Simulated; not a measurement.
# C₂H₇ClSi₂: single points with varied inputs

Aim: run C₂H₇ClSi₂ under a spread of inputs, and see what each costs and gives.

Method: the settings change from run to run; program: unnamed code, Gaussian basis.

### Step 1. The molecule

The structure was relaxed beforehand with PBE0-D4 in a triple-zeta def2 set.

SMILES `[SiH3]/C=C/[SiH2]Cl`, 12 atoms, charge 0, spin multiplicity 1.

Atoms are counted from 1 here; the program's logs count them from 0.

Bond lengths: Si1–C2 1.867 Å, Si1–H6 1.488 Å, Si1–H7 1.486 Å, Si1–H8 1.487 Å, C2–C3 1.338 Å, C2–H9 1.092 Å, C3–Si4 1.853 Å, C3–H10 1.090 Å, Si4–Cl5 2.060 Å, Si4–H11 1.483 Å, Si4–H12 1.483 Å. Angles: C2–Si1–H6 110.3°, C2–Si1–H7 108.8°, C2–Si1–H8 110.3°, H6–Si1–H7 109.7°, H6–Si1–H8 108.0°, H7–Si1–H8 109.8°, Si1–C2–C3 123.7°, Si1–C2–H9 118.1°, C3–C2–H9 118.2°, C2–C3–Si4 122.2°, C2–C3–H10 119.0°, Si4–C3–H10 118.8°, C3–Si4–Cl5 110.1°, C3–Si4–H11 111.8°, C3–Si4–H12 109.1°, Cl5–Si4–H11 106.6°, Cl5–Si4–H12 108.5°, H11–Si4–H12 110.8°.

### Step 2. LC-wPBE/6-31++G**

Set apart from the defaults: the search for lower states set to light.

Contents of in.yaml:

```yaml
crystal:
  periodic: [false, false, false]
  atoms:
    - {symbol: Si, position_ang: [-1.850393, 1.010013, 0.962481]}
    - {symbol: C, position_ang: [-0.187986, 0.238032, 0.609657]}
    - {symbol: C, position_ang: [0.147268, -0.296930, -0.569581]}
    - {symbol: Si, position_ang: [1.804716, -1.070850, -0.866942]}
    - {symbol: Cl, position_ang: [2.783386, -0.082695, -2.386380]}
    - {symbol: H, position_ang: [-2.518988, 0.302637, 2.087403]}
    - {symbol: H, position_ang: [-2.690111, 0.915565, -0.259465]}
    - {symbol: H, position_ang: [-1.684606, 2.436040, 1.351341]}
    - {symbol: H, position_ang: [0.552950, 0.226008, 1.411092]}
    - {symbol: H, position_ang: [-0.581061, -0.285830, -1.381000]}
    - {symbol: H, position_ang: [1.682642, -2.486436, -1.291428]}
    - {symbol: H, position_ang: [2.619184, -0.960653, 0.366920]}
basis:
  gaussian: {orbitals: "6-31++G**"}
hamiltonian: {xc: {name: LC-wPBE}}
scf: {lower_state_search: light}
output: {forces: true}
```

On the command line:

```bash
$ dft run in.yaml --threads 4 --pin off --events-out ev --progress --plain --max-ram 10444MiB
```

Log, cut to the lines that bear on the results:

```text
Functional definition: LC-wPBE
  name "LC-wPBE"
  cite "Vydrov & Scuseria, J. Chem. Phys. 125, 234109 (2006) doi:10.1063/1.2409292"
  cite "Heyd & Scuseria, J. Chem. Phys. 120, 7274 (2004) doi:10.1063/1.1668634"
  cite "Ernzerhof & Perdew, J. Chem. Phys. 109, 3313 (1998) doi:10.1063/1.476928"
  cite "Perdew, Burke & Ernzerhof, Phys. Rev. Lett. 77, 3865 (1996) doi:10.1103/PhysRevLett.77.3865"
  parent pbe
[...]
1526 factors; their error is unknown
547 factors; integrals over basis functions are off by at most 3.0e-5 eV
[...]
mean field -30455.46979846 eV, -1119.2178716345 hartree, gradient 2.2e-5 eV, S^2 0.000000; 0 other end points of the search recorded, 0 dependent functions left out
[...]
reference -30455.46979848 eV, -1119.2178716351 hartree; 32, 32 occupied and 117, 117 virtual orbitals, 1526 factors
Total energy: -30455.46979848 eV, -1119.2178716351 hartree
Atom 0 at    -1.850393     1.010013     0.962481 Å, force    -0.162625     0.089796     0.071977 eV/Å
Atom 1 at    -0.187986     0.238032     0.609657 Å, force     0.056472    -0.015049     0.024932 eV/Å
Atom 2 at     0.147268    -0.296930    -0.569581 Å, force    -0.026538     0.006563    -0.035557 eV/Å
Atom 3 at     1.804716    -1.070850    -0.866942 Å, force     0.060912    -0.137936     0.052076 eV/Å
Atom 4 at     2.783386    -0.082695    -2.386380 Å, force     0.032131     0.014638    -0.027697 eV/Å
Atom 5 at    -2.518988     0.302637     2.087403 Å, force     0.021646     0.017885    -0.044446 eV/Å
Atom 6 at    -2.690111     0.915565    -0.259465 Å, force     0.018717     0.003178     0.032041 eV/Å
Atom 7 at    -1.684606     2.436040     1.351341 Å, force    -0.003923    -0.050479    -0.021685 eV/Å
Atom 8 at     0.552950     0.226008     1.411092 Å, force     0.015349     0.004811     0.028399 eV/Å
Atom 9 at    -0.581061    -0.285830    -1.381000 Å, force    -0.019399    -0.001086    -0.027436 eV/Å
Atom 10 at     1.682642    -2.486436    -1.291428 Å, force     0.014049     0.061407     0.003812 eV/Å
Atom 11 at     2.619184    -0.960653     0.366920 Å, force    -0.006791     0.006272    -0.056414 eV/Å
Dipole moment:    -0.246605    -0.125665     0.308424 e Å
```

Run time: 2.1 s. Hardware: 4 threads of Arm Neoverse V2, shared host.

Largest force 0.199 eV/Å, dipole 1.99 D.

### Step 3. SPW92/def2-mTZVP

Options: atoms shaken by 0.08 Å.

Contents of in.yaml:

```yaml
crystal:
  periodic: [false, false, false]
  atoms:
    - {symbol: Si, position_ang: [-1.857955, 0.983912, 1.018097]}
    - {symbol: C, position_ang: [-0.074603, 0.261872, 0.577828]}
    - {symbol: C, position_ang: [0.031684, -0.141524, -0.587112]}
    - {symbol: Si, position_ang: [1.865251, -1.089976, -0.826681]}
    - {symbol: Cl, position_ang: [2.651239, -0.110466, -2.331691]}
    - {symbol: H, position_ang: [-2.599081, 0.332319, 2.056156]}
    - {symbol: H, position_ang: [-2.797212, 0.950603, -0.253973]}
    - {symbol: H, position_ang: [-1.770177, 2.485203, 1.381287]}
    - {symbol: H, position_ang: [0.582084, 0.186970, 1.374097]}
    - {symbol: H, position_ang: [-0.483475, -0.128343, -1.470091]}
    - {symbol: H, position_ang: [1.690569, -2.391303, -1.319483]}
    - {symbol: H, position_ang: [2.565129, -0.937905, 0.306428]}
basis:
  gaussian: {orbitals: def2-mTZVP}
hamiltonian: {xc: {name: SPW92}}
output: {forces: true}
```

Launched as before.

Log, cut to the lines that bear on the results:

```text
Functional definition: SPW92
  name "SPW92"
  cite "Dirac, Proc. Camb. Phil. Soc. 26, 376 (1930) doi:10.1017/S0305004100016108"
  cite "Slater, Phys. Rev. 81, 385 (1951) doi:10.1103/PhysRev.81.385"
  cite "Perdew & Wang, Phys. Rev. B 45, 13244 (1992) doi:10.1103/PhysRevB.45.13244"
[...]
1333 factors; their error is unknown
[...]
mean field -30340.81690609 eV, -1115.0044555546 hartree, gradient 4.8e-5 eV, S^2 0.000000; 0 other end points of the search recorded, 0 dependent functions left out
[...]
reference -30340.81695379 eV, -1115.0044573074 hartree; 32, 32 occupied and 93, 93 virtual orbitals, 1333 factors
Total energy: -30340.81695379 eV, -1115.0044573074 hartree
Atom 0 at    -1.857955     0.983912     1.018097 Å, force     0.789596     1.523995    -1.820166 eV/Å
Atom 1 at    -0.074603     0.261872     0.577828 Å, force    -5.407488     3.097653     4.398539 eV/Å
Atom 2 at     0.031684    -0.141524    -0.587112 Å, force     6.241618    -4.145617    -3.402677 eV/Å
Atom 3 at     1.865251    -1.089976    -0.826681 Å, force    -4.819743     1.505049    -1.515118 eV/Å
Atom 4 at     2.651239    -0.110466    -2.331691 Å, force     1.411733     1.241885    -1.873184 eV/Å
Atom 5 at    -2.599081     0.332319     2.056156 Å, force    -0.438457    -0.717227     1.022588 eV/Å
Atom 6 at    -2.797212     0.950603    -0.253973 Å, force     0.859430    -0.123948     0.787288 eV/Å
Atom 7 at    -1.770177     2.485203     1.381287 Å, force    -0.027087    -0.661064    -0.037679 eV/Å
Atom 8 at     0.582084     0.186970     1.374097 Å, force     1.763153    -0.357491     1.632833 eV/Å
Atom 9 at    -0.483475    -0.128343    -1.470091 Å, force    -2.154544     0.320842    -2.061341 eV/Å
Atom 10 at     1.690569    -2.391303    -1.319483 Å, force    -0.149612    -1.975321    -0.300924 eV/Å
Atom 11 at     2.565129    -0.937905     0.306428 Å, force     1.931402     0.291245     3.169840 eV/Å
Dipole moment:     0.047093    -0.267461     0.230651 e Å
```

Wall time 0.8 s (4 threads of Arm Neoverse V2, shared host).

Largest force 8.229 eV/Å, dipole 1.71 D.

### Step 4. wB97X/def2-SVPD

Set apart from the defaults: atoms shaken by 0.03 Å, finite nuclei, high accuracy.

Contents of in.yaml:

```yaml
crystal:
  periodic: [false, false, false]
  atoms:
    - {symbol: Si, position_ang: [-1.895785, 1.039806, 0.962355]}
    - {symbol: C, position_ang: [-0.189984, 0.261937, 0.610216]}
    - {symbol: C, position_ang: [0.133371, -0.297219, -0.548272]}
    - {symbol: Si, position_ang: [1.841500, -1.043553, -0.840011]}
    - {symbol: Cl, position_ang: [2.755514, -0.119572, -2.395656]}
    - {symbol: H, position_ang: [-2.540622, 0.353171, 2.074409]}
    - {symbol: H, position_ang: [-2.728825, 0.894041, -0.259213]}
    - {symbol: H, position_ang: [-1.708403, 2.420849, 1.309939]}
    - {symbol: H, position_ang: [0.577263, 0.184061, 1.425823]}
    - {symbol: H, position_ang: [-0.611668, -0.281441, -1.391281]}
    - {symbol: H, position_ang: [1.670624, -2.538992, -1.303074]}
    - {symbol: H, position_ang: [2.600649, -0.963858, 0.461484]}
basis:
  gaussian: {orbitals: def2-SVPD, nuclear_model: gaussian}
hamiltonian: {xc: {name: wB97X}}
accuracy: high
output: {forces: true}
```

The command is unchanged.

Log:

```text
Functional definition: wB97X
  name "wB97X"
  cite "Chai & Head-Gordon, J. Chem. Phys. 128, 084106 (2008) doi:10.1063/1.2834918"
  cite "Becke, J. Chem. Phys. 107, 8554 (1997) doi:10.1063/1.475007"
  parameter omega = 0.3/bohr
  parameter cx = 0.157706
  parameter cx1 = 0.726479
  parameter cx2 = 1.04760
  parameter cx3 = -5.70635
  parameter cx4 = 13.2794
  parameter css1 = -4.33879
  parameter css2 = 18.2308
  parameter css3 = -31.7430
  parameter css4 = 17.2901
  parameter cos1 = 2.37031
  parameter cos2 = -11.3995
  parameter cos3 = 6.58405
  parameter cos4 = -3.78132
  # The coefficients of nought are those of the uniform gas.
  exchange = spin_sum(e_x_unif_sr(omega)*poly(b97_u_x, 1 - cx, cx1, cx2, cx3, cx4)) + cx*exact_x_sr(omega)
      + exact_x_lr(omega)
  correlation = spin_sum(e_c_pw_same_spin*poly(b97_u_same, 1, css1, css2, css3, css4))
      + integral(e_c_pw_opposite_spin*poly(b97_u_opposite, 1, cos1, cos2, cos3, cos4))
3385 factors; integrals over basis functions are off by at most 3.8e-9 eV
709 factors; integrals over basis functions are off by at most 2.1e-9 eV
mean field evaluation 1: about -30453.0494 eV, gradient 2.9e1 eV
mean field evaluation 2: about -30454.2178 eV, gradient 2.1e1 eV
mean field evaluation 4: about -30455.3449 eV, gradient 7.2e-1 eV
mean field evaluation 8: about -30455.4378 eV, gradient 5.0e-2 eV
mean field evaluation 16: about -30455.4378 eV, gradient 2.3e-5 eV
mean field -30455.43778813 eV, -1119.2166952766 hartree, gradient 3.1e-8 eV, S^2 0.000000; 0 other end points of the search recorded, 0 dependent functions left out
the calculation of the forces begins
reference -30455.43778327 eV, -1119.2166950978 hartree; 32, 32 occupied and 139, 139 virtual orbitals, 3385 factors
Total energy: -30455.43778327 eV, -1119.2166950978 hartree
Atom 0 at    -1.895785     1.039806     0.962355 Å, force     0.754667    -0.933064    -0.670424 eV/Å
Atom 1 at    -0.189984     0.261937     0.610216 Å, force    -0.220962     0.139839     1.478681 eV/Å
Atom 2 at     0.133371    -0.297219    -0.548272 Å, force     0.164264    -0.282058    -1.647520 eV/Å
Atom 3 at     1.841500    -1.043553    -0.840011 Å, force    -1.260362    -1.901978     0.639663 eV/Å
Atom 4 at     2.755514    -0.119572    -2.395656 Å, force     0.593768     0.571219    -0.655831 eV/Å
Atom 5 at    -2.540622     0.353171     2.074409 Å, force    -0.297303    -0.309866     0.521794 eV/Å
Atom 6 at    -2.728825     0.894041    -0.259213 Å, force    -0.035062     0.040525    -0.089143 eV/Å
Atom 7 at    -1.708403     2.420849     1.309939 Å, force     0.048734     1.105731     0.246537 eV/Å
Atom 8 at     0.577263     0.184061     1.425823 Å, force    -0.578752     0.315473    -0.413720 eV/Å
Atom 9 at    -0.611668    -0.281441    -1.391281 Å, force     0.596768    -0.038823     0.593187 eV/Å
Atom 10 at     1.670624    -2.538992    -1.303074 Å, force     0.257677     1.219947     0.468484 eV/Å
Atom 11 at     2.600649    -0.963858     0.461484 Å, force    -0.023436     0.073055    -0.471707 eV/Å
Dipole moment:    -0.177940    -0.020235     0.249469 e Å
```

It took 23 s on 4 threads of Arm Neoverse V2, shared host; peak memory 1.4 GiB.

Largest force 2.370 eV/Å, dipole 1.48 D.

### Step 5. MP2/6-31G

This run has charge +1, multiplicity 2, correlated electrons set to outside_noble_gas.

Contents of in.yaml:

```yaml
crystal:
  periodic: [false, false, false]
  atoms:
    - {symbol: Si, position_ang: [-1.850393, 1.010013, 0.962481]}
    - {symbol: C, position_ang: [-0.187986, 0.238032, 0.609657]}
    - {symbol: C, position_ang: [0.147268, -0.296930, -0.569581]}
    - {symbol: Si, position_ang: [1.804716, -1.070850, -0.866942]}
    - {symbol: Cl, position_ang: [2.783386, -0.082695, -2.386380]}
    - {symbol: H, position_ang: [-2.518988, 0.302637, 2.087403]}
    - {symbol: H, position_ang: [-2.690111, 0.915565, -0.259465]}
    - {symbol: H, position_ang: [-1.684606, 2.436040, 1.351341]}
    - {symbol: H, position_ang: [0.552950, 0.226008, 1.411092]}
    - {symbol: H, position_ang: [-0.581061, -0.285830, -1.381000]}
    - {symbol: H, position_ang: [1.682642, -2.486436, -1.291428]}
    - {symbol: H, position_ang: [2.619184, -0.960653, 0.366920]}
basis:
  gaussian: {orbitals: 6-31G}
total_charge: 1
magnetization: {spin_polarized: true, initial_magnetization: 1}
hamiltonian: {xc: {name: HF}}
correlation: {method: mp2, electrons: outside_noble_gas}
output: {forces: true}
```

The command is unchanged.

Log, cut to the lines that bear on the results:

```text
Functional definition: HF
  name "HF"
  cite "Fock, Z. Phys. 61, 126 (1930) doi:10.1007/BF01340294"
  parent pbe
[...]
898 factors; integrals over basis functions are off by at most 2.2e-4 eV
[...]
mean field -30385.63687333 eV, -1116.6515589705 hartree, gradient 1.3e-6 eV, S^2 0.755367; 7 other end points of the search recorded, 0 dependent functions left out
17 core orbitals not correlated: weight in the atoms' cores, before any rotation towards them, 1.000 or more for the frozen orbitals, at most 0.000 for the correlated occupied ones
reference -30385.63687333 eV, -1116.6515589705 hartree; 15, 14 occupied and 39, 40 virtual orbitals, 898 factors
second order -7.72916684 eV of doubles, -0.00000000 eV of singles
[...]
Total energy: -30393.36604017 eV, -1116.9356006127 hartree
Atom 0 at    -1.850393     1.010013     0.962481 Å, force    -2.105139     0.849324     0.393920 eV/Å
[...]
Atom 2 at     0.147268    -0.296930    -0.569581 Å, force     0.217207    -1.697266    -4.497891 eV/Å
Atom 3 at     1.804716    -1.070850    -0.866942 Å, force     1.538790    -2.338057     0.893552 eV/Å
Atom 4 at     2.783386    -0.082695    -2.386380 Å, force     0.906240     1.392895    -1.813149 eV/Å
Atom 5 at    -2.518988     0.302637     2.087403 Å, force     0.141723    -0.302199     0.266703 eV/Å
Atom 6 at    -2.690111     0.915565    -0.259465 Å, force     0.111913    -0.142554    -0.292076 eV/Å
Atom 7 at    -1.684606     2.436040     1.351341 Å, force     0.385349     0.238626     0.076159 eV/Å
Atom 8 at     0.552950     0.226008     1.411092 Å, force     0.127465     0.088056     0.159053 eV/Å
Atom 9 at    -0.581061    -0.285830    -1.381000 Å, force    -0.057373     0.101790    -0.222509 eV/Å
Atom 10 at     1.682642    -2.486436    -1.291428 Å, force    -0.411610    -0.238465     0.036987 eV/Å
Atom 11 at     2.619184    -0.960653     0.366920 Å, force    -0.169865     0.162977     0.339129 eV/Å
Dipole moment:    -0.954787    -0.106264     0.922286 e Å
```

It took 2.5 s on 4 threads of Arm Neoverse V2, shared host.

Largest force 5.073 eV/Å, ⟨S²⟩ 0.755.

### Step 6. r2SCAN/x2c-TZVPPall

Set apart from the defaults: a grid of angular degree 23, D4 dispersion, high accuracy.

Changes to in.yaml since step 5:

```diff
@@ -16,7 +16,4 @@
 basis:
-  gaussian: {orbitals: 6-31G}
-total_charge: 1
-magnetization: {spin_polarized: true, initial_magnetization: 1}
-hamiltonian: {xc: {name: HF}}
-correlation: {method: mp2, electrons: outside_noble_gas}
-output: {forces: true}
+  gaussian: {orbitals: x2c-TZVPPall, final_grid: {core_spheres: 8, valence_spheres: 7, degree: 23}}
+hamiltonian: {xc: {name: r2SCAN}, dispersion: d4}
+accuracy: high
```

The command is unchanged.

Log:

```text
Functional definition: r2SCAN
  name "r2SCAN"
  cite "Furness, Kaplan, Ning, Perdew & Sun, J. Phys. Chem. Lett. 11, 8208 (2020) doi:10.1021/acs.jpclett.0c02405"
  cite "Furness, Kaplan, Ning, Perdew & Sun, J. Phys. Chem. Lett. 11, 9248 (2020) doi:10.1021/acs.jpclett.0c03077"
  parent r2scan
  parameter k0 = 0.174
  parameter k1 = 0.065
  parameter a1 = 4.9479
  exchange = r2scan_x(k0 = k0, k1 = k1, a1 = a1)
  correlation = r2scan_c
4928 factors; integrals over basis functions are off by at most 2.3e-8 eV
mean field evaluation 1: about -30529.4502 eV, gradient 5.6e1 eV
mean field evaluation 2: about -30516.4971 eV, gradient 8.5e1 eV
mean field evaluation 4: about -30537.1341 eV, gradient 4.6e0 eV
mean field evaluation 8: about -30537.1689 eV, gradient 6.6e-1 eV
mean field evaluation 16: about -30537.1700 eV, gradient 1.5e-4 eV
mean field -30537.16996945 eV, -1122.2202975399 hartree, gradient 3.4e-8 eV, S^2 0.000000; 0 other end points of the search recorded, 0 dependent functions left out
reference -30537.16997068 eV, -1122.2202975852 hartree; 32, 32 occupied and 254, 254 virtual orbitals, 4928 factors
Total energy: -30537.24579929 eV, -1122.2230842352 hartree
Relativity: scalar
```

Run time: 12 s. Hardware: 4 threads of Arm Neoverse V2, shared host; peak memory 2 GiB.

### Step 7. SPW92/ANO-RCC-VTZP

Set apart from the defaults: a grid of angular degree 11, finite nuclei, a point charge of 0.50 e beside it.

Changes to in.yaml since step 6:

```diff
@@ -16,4 +16,3 @@
 basis:
-  gaussian: {orbitals: x2c-TZVPPall, final_grid: {core_spheres: 8, valence_spheres: 7, degree: 23}}
-hamiltonian: {xc: {name: r2SCAN}, dispersion: d4}
-accuracy: high
+  gaussian: {orbitals: ANO-RCC-VTZP, final_grid: {core_spheres: 5, valence_spheres: 4, degree: 11}, nuclear_model: gaussian, point_charges: [{charge: 0.50, position_ang: [6.300, -0.504, -0.466]}]}
+hamiltonian: {xc: {name: SPW92}}
```

The command is unchanged.

Log:

```text
Functional definition: SPW92
  name "SPW92"
  cite "Dirac, Proc. Camb. Phil. Soc. 26, 376 (1930) doi:10.1017/S0305004100016108"
  cite "Slater, Phys. Rev. 81, 385 (1951) doi:10.1103/PhysRev.81.385"
  cite "Perdew & Wang, Phys. Rev. B 45, 13244 (1992) doi:10.1103/PhysRevB.45.13244"
  exchange = slater_x
  correlation = pw_c
1842 factors; their error is unknown
mean field evaluation 1: about -30405.6041 eV, gradient 6.3e1 eV
mean field evaluation 2: about -30375.1965 eV, gradient 1.2e2 eV
mean field evaluation 4: about -30415.4496 eV, gradient 1.1e1 eV
mean field evaluation 8: about -30415.7233 eV, gradient 8.9e-1 eV
mean field evaluation 16: about -30415.6718 eV, gradient 8.3e-5 eV
mean field -30415.67184879 eV, -1117.7553239602 hartree, gradient 5.9e-5 eV, S^2 0.000000; 0 other end points of the search recorded, 0 dependent functions left out
reference -30415.67191647 eV, -1117.7553264473 hartree; 32, 32 occupied and 228, 228 virtual orbitals, 1842 factors
Total energy: -30415.67191647 eV, -1117.7553264473 hartree
Relativity: scalar
```

Run time: 2.3 s. Hardware: 4 threads of Arm Neoverse V2, shared host.

### Step 8. PBE/def2-TZVP

Options: charge +1, multiplicity 2, restricted open-shell orbitals, a grid of angular degree 11, D4 dispersion.

Changes to in.yaml since step 7:

```diff
@@ -16,3 +16,6 @@
 basis:
-  gaussian: {orbitals: ANO-RCC-VTZP, final_grid: {core_spheres: 5, valence_spheres: 4, degree: 11}, nuclear_model: gaussian, point_charges: [{charge: 0.50, position_ang: [6.300, -0.504, -0.466]}]}
-hamiltonian: {xc: {name: SPW92}}
+  gaussian: {orbitals: def2-TZVP, final_grid: {core_spheres: 5, valence_spheres: 4, degree: 11}}
+total_charge: 1
+magnetization: {spin_polarized: false, initial_magnetization: 1}
+hamiltonian: {xc: {name: PBE}, dispersion: d4}
+output: {forces: true}
```

Launched as before.

Log, cut to the lines that bear on the results:

```text
Functional definition: PBE
  name "PBE"
  cite "Perdew, Burke & Ernzerhof, Phys. Rev. Lett. 77, 3865 (1996) doi:10.1103/PhysRevLett.77.3865"
  parent pbe
[...]
1428 factors; their error is unknown
[...]
mean field -30442.01382880 eV, -1118.7233738704 hartree, gradient 3.1e-8 eV, S^2 0.750000; 12 other end points of the search recorded, 0 dependent functions left out
[...]
reference -30442.01387178 eV, -1118.7233754497 hartree; 32, 31 occupied and 183, 184 virtual orbitals, 1428 factors
Total energy: -30442.28031166 eV, -1118.7331669348 hartree
Atom 0 at    -1.850393     1.010013     0.962481 Å, force    -1.854368    -0.233669     0.211504 eV/Å
Atom 1 at    -0.187986     0.238032     0.609657 Å, force     2.001340    -0.548902    -0.663598 eV/Å
Atom 2 at     0.147268    -0.296930    -0.569581 Å, force    -2.104963     0.901315     0.637384 eV/Å
Atom 3 at     1.804716    -1.070850    -0.866942 Å, force     1.421107    -1.019052     0.162647 eV/Å
Atom 4 at     2.783386    -0.082695    -2.386380 Å, force    -0.201571     0.153440     0.093033 eV/Å
Atom 5 at    -2.518988     0.302637     2.087403 Å, force     0.132414    -0.126017     0.057092 eV/Å
Atom 6 at    -2.690111     0.915565    -0.259465 Å, force     0.114411    -0.081085    -0.119285 eV/Å
Atom 7 at    -1.684606     2.436040     1.351341 Å, force     0.555489     0.278533    -0.017781 eV/Å
Atom 8 at     0.552950     0.226008     1.411092 Å, force     0.066190     0.437194     0.421583 eV/Å
Atom 9 at    -0.581061    -0.285830    -1.381000 Å, force     0.172222     0.133092    -0.657694 eV/Å
Atom 10 at     1.682642    -2.486436    -1.291428 Å, force    -0.258653    -0.117112    -0.191469 eV/Å
Atom 11 at     2.619184    -0.960653     0.366920 Å, force    -0.043617     0.222262     0.066584 eV/Å
Dipole moment:    -0.287667    -0.021795     0.319512 e Å
```

It took 26 s on 4 threads of Arm Neoverse V2, shared host; peak memory 0.67 GiB.

Largest force 2.377 eV/Å.

(Part 1 of 2 ends here.)
